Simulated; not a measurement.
# Bi2Se3: element swaps in one structure, part 3 of 3

The structure type of Bi2Se3 is kept and its elements are changed: Se → Br. Wanted are volume, gap and formation energy of each.

DFT PBEsol, scalar-relativistic, plane waves, PAW. Earlier steps stand in the parts before.

### 5 Relaxing cell and atoms (Bi2Br3)

The input, input.yaml:

```yaml
crystal:
  lattice:
    - [2.4200205946, 1.3971995417, 7.7366727392]
    - [-2.4200205946, 1.3971995417, 7.7366727392]
    - [0.0, -2.7943990835, 7.7366727392]
  atoms:
    - { symbol: Bi, position: [0.3885827679, 0.3885827679, 0.3885827679] }
    - { symbol: Bi, position: [0.6114172321, 0.6114172321, 0.6114172321] }
    - { symbol: Br, position: [0.0, 0.0, 0.0] }
    - { symbol: Br, position: [0.2214717402, 0.2214717402, 0.2214717402] }
    - { symbol: Br, position: [0.7785282598, 0.7785282598, 0.7785282598] }
basis:
  ecutwfc: 420
kpoints:
  mp_grid: { grid: [12, 12, 12] }
hamiltonian:
  xc: pbesol
scf:
  occupations: { method: gaussian, width: 0.1 }
output:
  forces: true
  stress: true
  eigenvalues: true
relax:
  adjacent_minimum: "off"
  f_tol: 0.01
  max_steps: 60
  cell: { stress_tol: 0.1 }
```

Started as:

```console
$ dft run input.yaml --threads 1 --pin off --max-ram 2560MiB --backend cpu --events-out ev --progress --plain --runs-dir out
```

Log:

```text
Warning: RAYON_NUM_THREADS=1 ignored (pool sized by the plan → 1); use --threads N
basis.fft_grid_basis auto: the FFT boxes are laid along the combinations [[1, 0, -1], [0, 1, -1], [0, 0, 1]] of the cell's own vectors, 4.840, 4.840 and 8.226 Å long. The dense box has 36×36×60 points. Along the cell's own vectors, as sized, it would have 60×60×60, 2.78 times as many. Of the 12 symmetry operations that the crystal satisfies within crystal.symmetry.tolerance (time reversal apart; of a slab, those that keep its plane) the dense box along the cell's own vectors carries 12, and the one as laid loses 8 of those. basis.fft_grid_basis: typed keeps the cell's own vectors: state it where this run's energies or levels are differenced outside the engine with another run's, or held beside a run that keeps those vectors.
Engine: dft, x86_64-unknown-linux-gnu
Pseudopotentials: kind: paw
Pseudopotential: Bi, paw, valence charge 15, recommended cutoff 420 eV (normal), Bi.paw
Pseudopotential: Br, paw, valence charge 7, recommended cutoff 420 eV (normal), Br.paw
Functional definition: PBEsol
  exchange = pbesol_x
  correlation = pbesol_c
Crystal: 5 atoms, lattice volume = 156.958 Å³
Basis set: ecut = 420 eV, 3019 PW (Γ), FFT grids on a1−a3, a2−a3, a3, exchange–correlation on 72×72×120 points (8 copies of the dense FFT grid, shifted against one another)
Bands: 31, of which v1, the nominal top of the filled ones, is band 26 counted from 1 (25 counted from 0)
Symmetry: 12 space group operations
Space group: R-3m (ITA 166), of the structure as read, at distance tolerance 5.4e-5 Å
k-points: 189 of 1728
Non-local potential: Bi, projectors of the file, l = 0: 2, l = 1: 2, l = 2: 2, l = 3: 2
Non-local potential: Br, projectors of the file, l = 0: 2, l = 1: 2, l = 2: 2
PAW form: soft (Blöchl's): semilocal exchange-correlation on the pseudo side does not see the compensation charge
PAW frozen core: Bi, regenerated for the run's functional, and the local potential with it (the file was generated under x = pbe(κ = 0.804, μ = 0.2195149727645171), c = pbe(β = 0.06672455060314922))
PAW frozen core: Br, regenerated for the run's functional, and the local potential with it (the file was generated under x = pbe(κ = 0.804, μ = 0.2195149727645171), c = pbe(β = 0.06672455060314922))
PAW one-centre angular grid: Bi, 590 points (default); XC on 64 Gauss nodes
PAW one-centre angular grid: Br, 110 points (default); XC on 64 Gauss nodes
Initial density: superposition of atomic densities (neutral atoms: chi_scale 0, normalization atom), corrected by the library's trained network
Initial wavefunctions: pseudopotential atomic-orbital guess
Functional: x = pbesol(κ = 0.804, μ = 0.12345679012345678), c = pbesol(β = 0.046)
SCF iter   1: F=—  HF=-32694.458836 eV  |F-HF|=—  |Δ(HF+E_count)|=         —  Δρ=3.20e-3  dr2=2.39e-2  ethr=1.77e-3  ⟨swp⟩=8.3  Hψ=28009  notcnv=0
preconditioner: auto → LDOS  [metal: Δε(μ)=0.006 eV  Ē_g=8.255 eV  σ=0.100 eV  W_gap=0.03  n_scr=28 (ndim 8)  ℏωp=16.0 eV  f_vac=0.034  D(μ)=2.18/eV (n_scr^D=8)  β→1.0]
SCF iter   2: F=—  HF=-32694.449143 eV  |F-HF|=—  |Δ(HF+E_count)|=   9.69e-3  Δρ=9.50e-4  dr2=1.08e-3  ethr=4.69e-5  ⟨swp⟩=2.0  Hψ=10114  notcnv=0
SCF iter   3: F=—  HF=-32694.449534 eV  |F-HF|=—  |Δ(HF+E_count)|=   3.91e-4  Δρ=2.50e-4  dr2=2.28e-4  ethr=2.13e-6  ⟨swp⟩=2.0  Hψ=8853  notcnv=0
SCF iter   4: F=—  HF=-32694.449513 eV  |F-HF|=—  |Δ(HF+E_count)|=   2.08e-5  Δρ=9.74e-5  dr2=2.38e-5  ethr=4.46e-7  ⟨swp⟩=2.0  Hψ=8541  notcnv=0
SCF iter   5: F=—  HF=-32694.449506 eV  |F-HF|=—  |Δ(HF+E_count)|=   6.82e-6  Δρ=2.14e-5  dr2=1.10e-6  ethr=4.67e-8  ⟨swp⟩=2.5  Hψ=9411  notcnv=0
SCF iter   6: F=-32694.449506 eV  HF=-32694.449506 eV  |F-HF|=4.08e-8  |Δ(HF+E_count)|=   1.02e-7  Δρ=5.46e-6  dr2=7.21e-8  ethr=1.96e-10  ⟨swp⟩=9.7  Hψ=34396  notcnv=0
SCF 1 converged in 6 iterations: F = -32694.449506 eV  dr2 = 7.21e-8
relax step   1: F+E_penalty+E_count = -32694.44950611 eV  Δ(F+E_penalty+E_count) = +0.000e0 eV  max|allowed force component| = 4.581e-2 eV/Å  Δτ_max = 0.0000 Å  P = -0.139 GPa  Ω = 156.958 Å³  (6 SCF iters, dr2 threshold 1.00e-7 eV, accepted)
Crystal: 5 atoms, lattice volume = 156.329 Å³
Initial density: handed on by an earlier stage of this run
Initial wavefunctions: those handed on with the density
iter 1 solved again at ethr=1.03e-6 eV; its pass at ethr=3.10e-3 eV (dr2=5.25e-4 eV) is discarded
SCF iter   1: F=—  HF=-32694.451333 eV  |F-HF|=—  |Δ(HF+E_count)|=         —  Δρ=4.34e-4  dr2=4.66e-4  ethr=1.03e-6  ⟨swp⟩=3.0  Hψ=32246  notcnv=0
preconditioner: auto → LDOS  [metal: Δε(μ)=0.017 eV  Ē_g=8.274 eV  σ=0.100 eV  W_gap=0.09  n_scr=28 (ndim 8)  ℏωp=16.0 eV  f_vac=0.036  D(μ)=2.11/eV (n_scr^D=8)  β→1.0]
SCF iter   2: F=—  HF=-32694.451297 eV  |F-HF|=—  |Δ(HF+E_count)|=   3.64e-5  Δρ=3.59e-4  dr2=2.98e-4  ethr=9.13e-7  ⟨swp⟩=2.0  Hψ=10741  notcnv=0
SCF iter   3: F=—  HF=-32694.451207 eV  |F-HF|=—  |Δ(HF+E_count)|=   8.96e-5  Δρ=4.43e-5  dr2=5.98e-6  ethr=5.85e-7  ⟨swp⟩=2.0  Hψ=10679  notcnv=0
SCF iter   4: F=—  HF=-32694.451204 eV  |F-HF|=—  |Δ(HF+E_count)|=   3.33e-6  Δρ=1.03e-5  dr2=2.48e-7  ethr=1.17e-8  ⟨swp⟩=2.1  Hψ=9628  notcnv=0
SCF iter   5: F=-32694.451204 eV  HF=-32694.451204 eV  |F-HF|=3.95e-8  |Δ(HF+E_count)|=   3.19e-8  Δρ=3.69e-6  dr2=5.70e-8  ethr=3.74e-10  ⟨swp⟩=7.0  Hψ=27421  notcnv=0
SCF 2 converged in 5 iterations: F = -32694.451204 eV  dr2 = 5.70e-8
relax step   2: F+E_penalty+E_count = -32694.45120395 eV  Δ(F+E_penalty+E_count) = -1.698e-3 eV  max|allowed force component| = 1.907e-2 eV/Å  Δτ_max = 0.0146 Å  P = +0.046 GPa  Ω = 156.329 Å³  energy of the carried Pulay correction = +8.750e-5 eV  (5 SCF iters, dr2 threshold 1.91e-7 eV, accepted)
Crystal: 5 atoms, lattice volume = 156.223 Å³
Basis set: ecut = 420 eV, 3043 PW (Γ), FFT grids on a1−a3, a2−a3, a3, exchange–correlation on 72×72×120 points (8 copies of the dense FFT grid, shifted against one another)
iter 1 solved again at ethr=1.17e-6 eV; its pass at ethr=3.10e-3 eV (dr2=5.95e-4 eV) is discarded
SCF iter   1: F=—  HF=-32694.452140 eV  |F-HF|=—  |Δ(HF+E_count)|=         —  Δρ=4.16e-4  dr2=4.01e-4  ethr=1.17e-6  ⟨swp⟩=3.0  Hψ=33929  notcnv=0
preconditioner: auto → LDOS  [metal: Δε(μ)=0.010 eV  Ē_g=8.267 eV  σ=0.100 eV  W_gap=0.06  n_scr=28 (ndim 8)  ℏωp=16.0 eV  f_vac=0.037  D(μ)=2.04/eV (n_scr^D=8)  β→1.0]
SCF iter   2: F=—  HF=-32694.452085 eV  |F-HF|=—  |Δ(HF+E_count)|=   5.48e-5  Δρ=3.02e-4  dr2=2.17e-4  ethr=7.86e-7  ⟨swp⟩=2.0  Hψ=10722  notcnv=0
SCF iter   3: F=—  HF=-32694.452022 eV  |F-HF|=—  |Δ(HF+E_count)|=   6.30e-5  Δρ=5.63e-5  dr2=7.96e-6  ethr=4.26e-7  ⟨swp⟩=2.0  Hψ=10705  notcnv=0
SCF iter   4: F=—  HF=-32694.452025 eV  |F-HF|=—  |Δ(HF+E_count)|=   2.66e-6  Δρ=1.20e-5  dr2=2.90e-7  ethr=1.56e-8  ⟨swp⟩=2.0  Hψ=9952  notcnv=0
SCF iter   5: F=—  HF=-32694.452025 eV  |F-HF|=—  |Δ(HF+E_count)|=   3.44e-8  Δρ=3.62e-6  dr2=4.82e-8  ethr=5.66e-11  ⟨swp⟩=8.0  Hψ=31946  notcnv=0
SCF iter   6: F=-32694.452025 eV  HF=-32694.452025 eV  |F-HF|=1.75e-10  |Δ(HF+E_count)|=   7.80e-9  Δρ=7.19e-7  dr2=1.05e-9  ethr=5.66e-11  ⟨swp⟩=5.0  Hψ=21143  notcnv=0
SCF 3 converged in 6 iterations: F = -32694.452025 eV  dr2 = 1.05e-9
relax step   3: F+E_penalty+E_count = -32694.45202472 eV  Δ(F+E_penalty+E_count) = -8.208e-4 eV  max|allowed force component| = 1.536e-2 eV/Å  Δτ_max = 0.0124 Å  P = +0.002 GPa  Ω = 156.223 Å³  energy of the carried Pulay correction = +1.023e-4 eV  (6 SCF iters, dr2 threshold 2.89e-8 eV, accepted)
Crystal: 5 atoms, lattice volume = 155.846 Å³
Basis set: ecut = 420 eV, 3037 PW (Γ), FFT grids on a1−a3, a2−a3, a3, exchange–correlation on 72×72×120 points (8 copies of the dense FFT grid, shifted against one another)
iter 1 solved again at ethr=2.61e-7 eV; its pass at ethr=3.10e-3 eV (dr2=1.33e-4 eV) is discarded
SCF iter   1: F=—  HF=-32694.452368 eV  |F-HF|=—  |Δ(HF+E_count)|=         —  Δρ=1.82e-4  dr2=8.29e-5  ethr=2.61e-7  ⟨swp⟩=3.0  Hψ=33616  notcnv=0
preconditioner: auto → LDOS  [metal: Δε(μ)=0.007 eV  Ē_g=8.261 eV  σ=0.100 eV  W_gap=0.04  n_scr=28 (ndim 8)  ℏωp=16.0 eV  f_vac=0.034  D(μ)=2.01/eV (n_scr^D=8)  β→1.0]
SCF iter   2: F=—  HF=-32694.452362 eV  |F-HF|=—  |Δ(HF+E_count)|=   6.34e-6  Δρ=1.28e-4  dr2=6.12e-5  ethr=1.62e-7  ⟨swp⟩=3.0  Hψ=11357  notcnv=0
SCF iter   3: F=—  HF=-32694.452344 eV  |F-HF|=—  |Δ(HF+E_count)|=   1.79e-5  Δρ=1.71e-5  dr2=7.59e-7  ethr=1.20e-7  ⟨swp⟩=2.0  Hψ=8621  notcnv=0
SCF iter   4: F=—  HF=-32694.452341 eV  |F-HF|=—  |Δ(HF+E_count)|=   2.80e-6  Δρ=4.96e-6  dr2=4.20e-8  ethr=1.49e-9  ⟨swp⟩=2.3  Hψ=9880  notcnv=0
SCF iter   5: F=-32694.452341 eV  HF=-32694.452341 eV  |F-HF|=5.93e-9  |Δ(HF+E_count)|=   8.64e-9  Δρ=1.68e-6  dr2=9.00e-9  ethr=2.89e-11  ⟨swp⟩=7.1  Hψ=27702  notcnv=0
SCF 4 converged in 5 iterations: F = -32694.452341 eV  dr2 = 9.00e-9
relax step   4: F+E_penalty+E_count = -32694.45234085 eV  Δ(F+E_penalty+E_count) = -3.161e-4 eV  max|allowed force component| = 8.737e-3 eV/Å  Δτ_max = 0.0096 Å  P = -0.006 GPa  Ω = 155.846 Å³  energy of the carried Pulay correction = +1.549e-4 eV  (5 SCF iters, dr2 threshold 1.47e-8 eV, accepted)
Crystal: 5 atoms, lattice volume = 155.281 Å³
iter 1 solved again at ethr=3.40e-7 eV; its pass at ethr=3.10e-3 eV (dr2=1.74e-4 eV) is discarded
SCF iter   1: F=—  HF=-32694.452672 eV  |F-HF|=—  |Δ(HF+E_count)|=         —  Δρ=2.31e-4  dr2=8.58e-5  ethr=3.40e-7  ⟨swp⟩=3.0  Hψ=34434  notcnv=0
preconditioner: auto → LDOS  [metal: Δε(μ)=0.009 eV  Ē_g=8.258 eV  σ=0.100 eV  W_gap=0.05  n_scr=28 (ndim 8)  ℏωp=16.0 eV  f_vac=0.032  D(μ)=2.01/eV (n_scr^D=8)  β→1.0]
SCF iter   2: F=—  HF=-32694.452668 eV  |F-HF|=—  |Δ(HF+E_count)|=   3.42e-6  Δρ=1.42e-4  dr2=5.02e-5  ethr=1.68e-7  ⟨swp⟩=2.0  Hψ=10718  notcnv=0
SCF iter   3: F=—  HF=-32694.452651 eV  |F-HF|=—  |Δ(HF+E_count)|=   1.75e-5  Δρ=1.97e-5  dr2=5.22e-7  ethr=9.84e-8  ⟨swp⟩=2.0  Hψ=9958  notcnv=0
SCF iter   4: F=—  HF=-32694.452654 eV  |F-HF|=—  |Δ(HF+E_count)|=   2.91e-6  Δρ=3.44e-6  dr2=1.52e-8  ethr=1.02e-9  ⟨swp⟩=2.0  Hψ=9992  notcnv=0
SCF iter   5: F=—  HF=-32694.452654 eV  |F-HF|=—  |Δ(HF+E_count)|=   9.66e-9  Δρ=7.18e-7  dr2=5.78e-10  ethr=2.97e-11  ⟨swp⟩=3.0  Hψ=11300  notcnv=0
SCF iter   6: F=-32694.452654 eV  HF=-32694.452654 eV  |F-HF|=2.91e-11  |Δ(HF+E_count)|=  2.58e-10  Δρ=1.70e-7  dr2=6.78e-11  ethr=1.00e-12  ⟨swp⟩=5.4  Hψ=24467  notcnv=0
SCF 5 converged in 6 iterations: F = -32694.452654 eV  dr2 = 6.78e-11
relax step   5: F+E_penalty+E_count = -32694.45265368 eV  Δ(F+E_penalty+E_count) = -3.128e-4 eV  max|allowed force component| = 9.774e-3 eV/Å  Δτ_max = 0.0105 Å  P = -0.020 GPa  Ω = 155.281 Å³  energy of the carried Pulay correction = +2.339e-4 eV  (6 SCF iters, accepted)
Crystal: 5 atoms, lattice volume = 154.534 Å³
Basis set: ecut = 420 eV, 3013 PW (Γ), FFT grids on a1−a3, a2−a3, a3, exchange–correlation on 72×72×120 points (8 copies of the dense FFT grid, shifted against one another)
iter 1 solved again at ethr=6.29e-7 eV; its pass at ethr=3.10e-3 eV (dr2=3.21e-4 eV) is discarded
SCF iter   1: F=—  HF=-32694.452996 eV  |F-HF|=—  |Δ(HF+E_count)|=         —  Δρ=3.50e-4  dr2=2.28e-4  ethr=6.29e-7  ⟨swp⟩=3.0  Hψ=34015  notcnv=0
preconditioner: auto → LDOS  [metal: Δε(μ)=0.010 eV  Ē_g=8.260 eV  σ=0.100 eV  W_gap=0.05  n_scr=28 (ndim 8)  ℏωp=16.1 eV  f_vac=0.029  D(μ)=2.03/eV (n_scr^D=8)  β→1.0]
SCF iter   2: F=—  HF=-32694.452973 eV  |F-HF|=—  |Δ(HF+E_count)|=   2.37e-5  Δρ=2.39e-4  dr2=1.21e-4  ethr=4.46e-7  ⟨swp⟩=2.0  Hψ=10721  notcnv=0
SCF iter   3: F=—  HF=-32694.452929 eV  |F-HF|=—  |Δ(HF+E_count)|=   4.41e-5  Δρ=3.53e-5  dr2=2.01e-6  ethr=2.37e-7  ⟨swp⟩=2.0  Hψ=10716  notcnv=0
SCF iter   4: F=—  HF=-32694.452932 eV  |F-HF|=—  |Δ(HF+E_count)|=   3.82e-6  Δρ=6.99e-6  dr2=8.65e-8  ethr=3.93e-9  ⟨swp⟩=2.0  Hψ=10733  notcnv=0
SCF iter   5: F=—  HF=-32694.452933 eV  |F-HF|=—  |Δ(HF+E_count)|=   3.08e-8  Δρ=2.09e-6  dr2=1.55e-8  ethr=1.70e-10  ⟨swp⟩=3.0  Hψ=11107  notcnv=0
SCF iter   6: F=—  HF=-32694.452933 eV  |F-HF|=—  |Δ(HF+E_count)|=   1.43e-9  Δρ=5.52e-7  dr2=3.69e-10  ethr=3.03e-11  ⟨swp⟩=2.1  Hψ=8061  notcnv=0
SCF iter   7: F=-32694.452933 eV  HF=-32694.452933 eV  |F-HF|=0.00e0  |Δ(HF+E_count)|=  2.95e-10  Δρ=1.06e-7  dr2=2.13e-11  ethr=1.00e-12  ⟨swp⟩=5.4  Hψ=22685  notcnv=0
SCF 6 converged in 7 iterations: F = -32694.452933 eV  dr2 = 2.13e-11
relax step   6: F+E_penalty+E_count = -32694.45293251 eV  Δ(F+E_penalty+E_count) = -2.788e-4 eV  max|allowed force component| = 6.150e-3 eV/Å  Δτ_max = 0.0101 Å  P = -0.011 GPa  Ω = 154.534 Å³  energy of the carried Pulay correction = +3.390e-4 eV  (7 SCF iters, accepted)
Basis set: ecut = 420 eV, 3013 PW (Γ), FFT grids on a1−a3, a2−a3, a3, exchange–correlation on 72×72×108 points (8 copies of the dense FFT grid, shifted against one another)
Initial wavefunctions: pseudopotential atomic-orbital guess (no wavefunctions were taken with the density)
iter 1 solved again at ethr=5.00e-7 eV; its pass at ethr=3.10e-3 eV (dr2=2.55e-4 eV) is discarded
SCF iter   1: F=—  HF=-32694.452591 eV  |F-HF|=—  |Δ(HF+E_count)|=         —  Δρ=3.85e-5  dr2=1.41e-7  ethr=5.00e-7  ⟨swp⟩=3.9  Hψ=46880  notcnv=0
eigensolver tolerance schedule: the retry pair's looser diagonalisation over-reported the residual by 1810.98 of it (diagonalisation noise at 0.41 of the residual, at the tolerance the schedule requests for it); recorded, not acted on — ethr = c·dr2/N_el stays at c = 1.0e-1
preconditioner: auto → LDOS  [metal: Δε(μ)=0.008 eV  Ē_g=8.262 eV  σ=0.100 eV  W_gap=0.04  n_scr=28 (ndim 8)  ℏωp=16.1 eV  f_vac=0.028  D(μ)=2.03/eV (n_scr^D=8)  β→1.0]
SCF iter   2: F=—  HF=-32694.452601 eV  |F-HF|=—  |Δ(HF+E_count)|=   1.05e-5  Δρ=3.29e-6  dr2=1.27e-8  ethr=2.76e-10  ⟨swp⟩=3.3  Hψ=13553  notcnv=0
SCF iter   3: F=—  HF=-32694.452601 eV  |F-HF|=—  |Δ(HF+E_count)|=   5.79e-9  Δρ=1.32e-6  dr2=2.34e-9  ethr=2.50e-11  ⟨swp⟩=2.1  Hψ=10747  notcnv=0
SCF iter   4: F=-32694.452601 eV  HF=-32694.452601 eV  |F-HF|=9.82e-11  |Δ(HF+E_count)|=  2.66e-10  Δρ=3.16e-7  dr2=1.21e-10  ethr=1.00e-12  ⟨swp⟩=6.0  Hψ=33135  notcnv=0
SCF 7 converged in 4 iterations: F = -32694.452601 eV  dr2 = 1.21e-10
relax step   7: F+E_penalty+E_count = -32694.45260127 eV  Δ(F+E_penalty+E_count) = +3.312e-4 eV  max|allowed force component| = 6.142e-3 eV/Å  Δτ_max = 0.0000 Å  P = -0.010 GPa  Ω = 154.534 Å³  stress off target by 1.50e-2 GPa  SCF on the basis re-selected at this cell (its energy is not comparable with the rows above)  (4 SCF iters)
basis re-selected at this cell: Δ(F+E_penalty+E_count) = +3.312e-4 eV, ΔP = +0.001 GPa vs the last step (what re-selecting the basis moved, of the pressure what is left beyond the Pulay correction that the steps carried, after the strain that the cell walked since its last selection, with what the two solves' SCF thresholds leave and, on support functions, any second-order correction that the steps lacked; it is no measure of the basis error at this ecutwfc). The dense FFT grid was sized anew with the basis: this SCF ran on 36×36×54 points, the steps before it on 36×36×60, so part of this shift can come from that change (see relax.cell in the input reference). This SCF's stress stands 1.50e-2 GPa from its target on what of the cell is left free (relax.cell.stress_tol is 1.00e-1 GPa) and its largest allowed force component is 6.14e-3 eV/Å (relax.f_tol is 1.00e-2 eV/Å): within both
SCF converged after 4 iterations
Free energy (F): -32694.452601 eV
Harris-Foulkes:  -32694.452601 eV  (|F-HF|=9.82e-11)
Internal energy: -32694.442461 eV  (E = F + TS)
E sigma→0 (E₀):  -32694.447531 eV
Entropy (-TS):   -0.010141 eV (-2.028 meV/atom)
Fermi energy:    7.429599 eV
--- Per-component energies (eV) ---
  E_band       = -308.649910
  E_kinetic    = 1001.054269
  E_local      = -4258.337126  (includes V_loc(G=0)·N_el)
  E_nonlocal   = 1338.199073
  E_hartree    = 1408.844159
  E_xc         = -1083.326010
  E_vxc        = -597.462234  (∫ρ·V_xc dr)
  E_paw        = -27627.596407  (= ΣΔE_a)
  E_vpaw       = -609.790645  (= ΣTr[D̂ρ^β])
  E_aug_tail   = -0.000899  (compensation charges beyond the density's cutoff)
  E_ewald      = -3473.735834
  E_core_change = 0.456315  (= ΣΔE_core)
  E_smearing   = -0.010141  (= −TS)
  E_closure    = -0.000000  (closes the sum)
  Σ components = -32694.452601   (vs F -32694.452601, Δ=0.00e0)
--- Forces (eV/Å), atoms counted from 1 ---
  atom   1  Bi     0.00000000    -0.00000000     0.00595611
  atom   2  Bi    -0.00000000     0.00000000    -0.00595611
  atom   3  Br    -0.00000000    -0.00000000     0.00000000
  atom   4  Br     0.00000000    -0.00000000     0.00614161
  atom   5  Br    -0.00000000     0.00000000    -0.00614161
  max |Σ_I F_I| component: 1.73e-18 eV/Å
--- Stress (GPa, compression-positive) ---
       -0.007423       0.000000      -0.000000
        0.000000      -0.007423       0.000000
       -0.000000       0.000000      -0.015050
  P = ⅓ Tr σ = -0.0100 GPa (-0.100 kbar)
--- Band table (eV; the first three rows and the last of 189) ---
  k-point 0: bands = ["-16.1839", "-16.1839", "-16.1794", "-16.1794", "-16.1187", "-16.1187", "-16.0945", "-16.0832", "-16.0832", "-16.0751", "-9.6316", "-8.1447", "-7.9646", "-3.3287", "-3.1221", "2.1826", "2.1826", "3.3644", "3.4278", "3.4278", "3.6994", "3.9435", "3.9435", "4.7785", "5.8359", "6.3832", "6.3832", "8.4788", "9.3027", "9.3027", "12.6372"]
  k-point 1: bands = ["-16.1848", "-16.1836", "-16.1789", "-16.1787", "-16.1193", "-16.1189", "-16.0939", "-16.0841", "-16.0830", "-16.0750", "-9.6085", "-8.1388", "-7.9558", "-3.3960", "-3.1555", "2.0864", "2.1550", "3.1952", "3.3823", "3.5106", "3.6160", "3.8764", "4.2160", "4.7151", "5.9515", "6.5340", "6.6262", "8.4942", "9.0982", "9.2915", "12.3937"]
  k-point 2: bands = ["-16.1869", "-16.1830", "-16.1776", "-16.1767", "-16.1208", "-16.1194", "-16.0921", "-16.0867", "-16.0825", "-16.0748", "-9.5433", "-8.1206", "-7.9340", "-3.5776", "-3.2464", "1.8751", "2.0506", "2.9905", "3.0857", "3.5658", "3.8019", "3.8444", "4.5323", "4.6157", "6.2322", "6.9231", "7.1584", "8.4184", "8.8559", "9.2591", "12.2233"]
  k-point 188: bands = ["-16.1839", "-16.1839", "-16.1794", "-16.1794", "-16.1189", "-16.1189", "-16.0952", "-16.0830", "-16.0830", "-16.0744", "-9.6139", "-8.2701", "-7.8607", "-3.3093", "-3.1283", "2.1839", "2.1839", "3.2131", "3.6395", "3.6395", "3.6435", "3.6435", "3.9688", "4.9437", "5.7232", "6.6942", "6.6942", "7.5522", "8.9655", "8.9655", "12.0466"]
--- Relaxed structure (6 steps of the walk, 6 accepted, 1 SCFs on fresh bases) ---
  F+E_penalty+E_count = -32694.45260127 eV   max|allowed force component| = 6.142e-3 eV/Å   (the final SCF, on the basis selected at the relaxed cell)
  cell:  # Å, volume = 154.5340 Å³
    - [2.427962594337495, 1.4017848574067933, 7.567446631091589]
    - [-2.427962594337495, 1.4017848574067933, 7.567446631091589]
    - [1.3465451712852221e-33, -2.803569714862493, 7.567446631082529]
  atoms:
    - { symbol: Bi, position: [0.38804300008257114, 0.38804300008257114, 0.3880430000825711] }
    - { symbol: Bi, position: [0.611956999917429, 0.611956999917429, 0.611956999917429] }
    - { symbol: Br, position: [2.2422086786841603e-20, 2.2422086786841753e-20, 2.2422086786045258e-20] }
    - { symbol: Br, position: [0.22019192071961555, 0.22019192071961555, 0.22019192071961552] }
    - { symbol: Br, position: [0.7798080792803845, 0.7798080792803845, 0.7798080792803844] }
```

It took 4.2 min on 1 thread of Intel Xeon Platinum 8488C (Sapphire Rapids), shared host; peak memory 0.93 GiB.

Step by step:

| step | energy from step 1 (eV/cell) | largest force component (eV/Å) | pressure (GPa) | volume (Å³) |
| --- | --- | --- | --- | --- |
| 1 | 0.0000 | 0.0458 | -0.14 | 156.96 |
| 2 | -0.0017 | 0.0191 | 0.05 | 156.33 |
| 3 | -0.0025 | 0.0154 | 0.00 | 156.22 |
| 4 | -0.0028 | 0.0087 | -0.01 | 155.85 |
| 5 | -0.0031 | 0.0098 | -0.02 | 155.28 |
| 6 | -0.0034 | 0.0062 | -0.01 | 154.53 |
| 7 | -0.0031 | 0.0061 | -0.01 | 154.53 |

Step 1 is the start. Step 7 repeats the geometry before it on a plane-wave basis chosen anew for that cell, so its energy need not be comparable with the rows above.

Lengths and angles in the start's conventional setting:

|  | before | after | change |
| --- | --- | --- | --- |
| a (Å) | 4.840 | 4.856 | +0.3 % |
| b (Å) | 4.840 | 4.856 | +0.3 % |
| c (Å) | 23.210 | 22.702 | -2.2 % |
| volume (Å³/atom) | 31.39 | 30.91 | -1.5 % |
| shortest distance (Å) | 3.075 | 3.066 | -0.3 % |
| space group (0.01 Å) | R-3m | R-3m | same |

The run keeps the 12 symmetry operations of the start, so it could not have lowered the symmetry.

### 6 The crystals compared

| swap | formula | volume (Å³/atom) | a (Å) | b (Å) | c (Å) | gap (eV) | space group | ΔH_f (eV/atom) |
| --- | --- | --- | --- | --- | --- | --- | --- | --- |
| none | Bi2Se3 | 28.18 | 9.830 | 9.830 | 9.830 | 0.12 d | R-3m (166) | -0.379 |
| Se → Br | Bi2Br3 | 30.91 | 8.070 | 8.070 | 8.070 | metal | R-3m (166) | -0.206 |

Lengths are those of the computed cell. Gaps are Kohn-Sham gaps over the whole zone (d direct, i indirect). ΔH_f is taken against the elements in their standard states, computed with the same functional; temperature and zero-point motion are left out.

### 7 Results

What follows sums up all 3 parts.

| quantity | value |
| --- | --- |
| Se → Br (Bi2Br3) | 30.91 Å³/atom, gap none (metal), ΔH_f -0.21 eV/atom |

Se → Br changes the volume per atom by +9.7 %. The start has a gap, but Bi2Br3 comes out metallic. Bi2Se3 has the lowest formation energy in this structure (-0.38 eV/atom). A negative value alone does not show stability: other structures and competing compounds were not computed. Spin-orbit coupling is left out, which matters for the bands of Bi. The final runs have no spin polarisation, so no magnetic state was tried and one may lie lower.

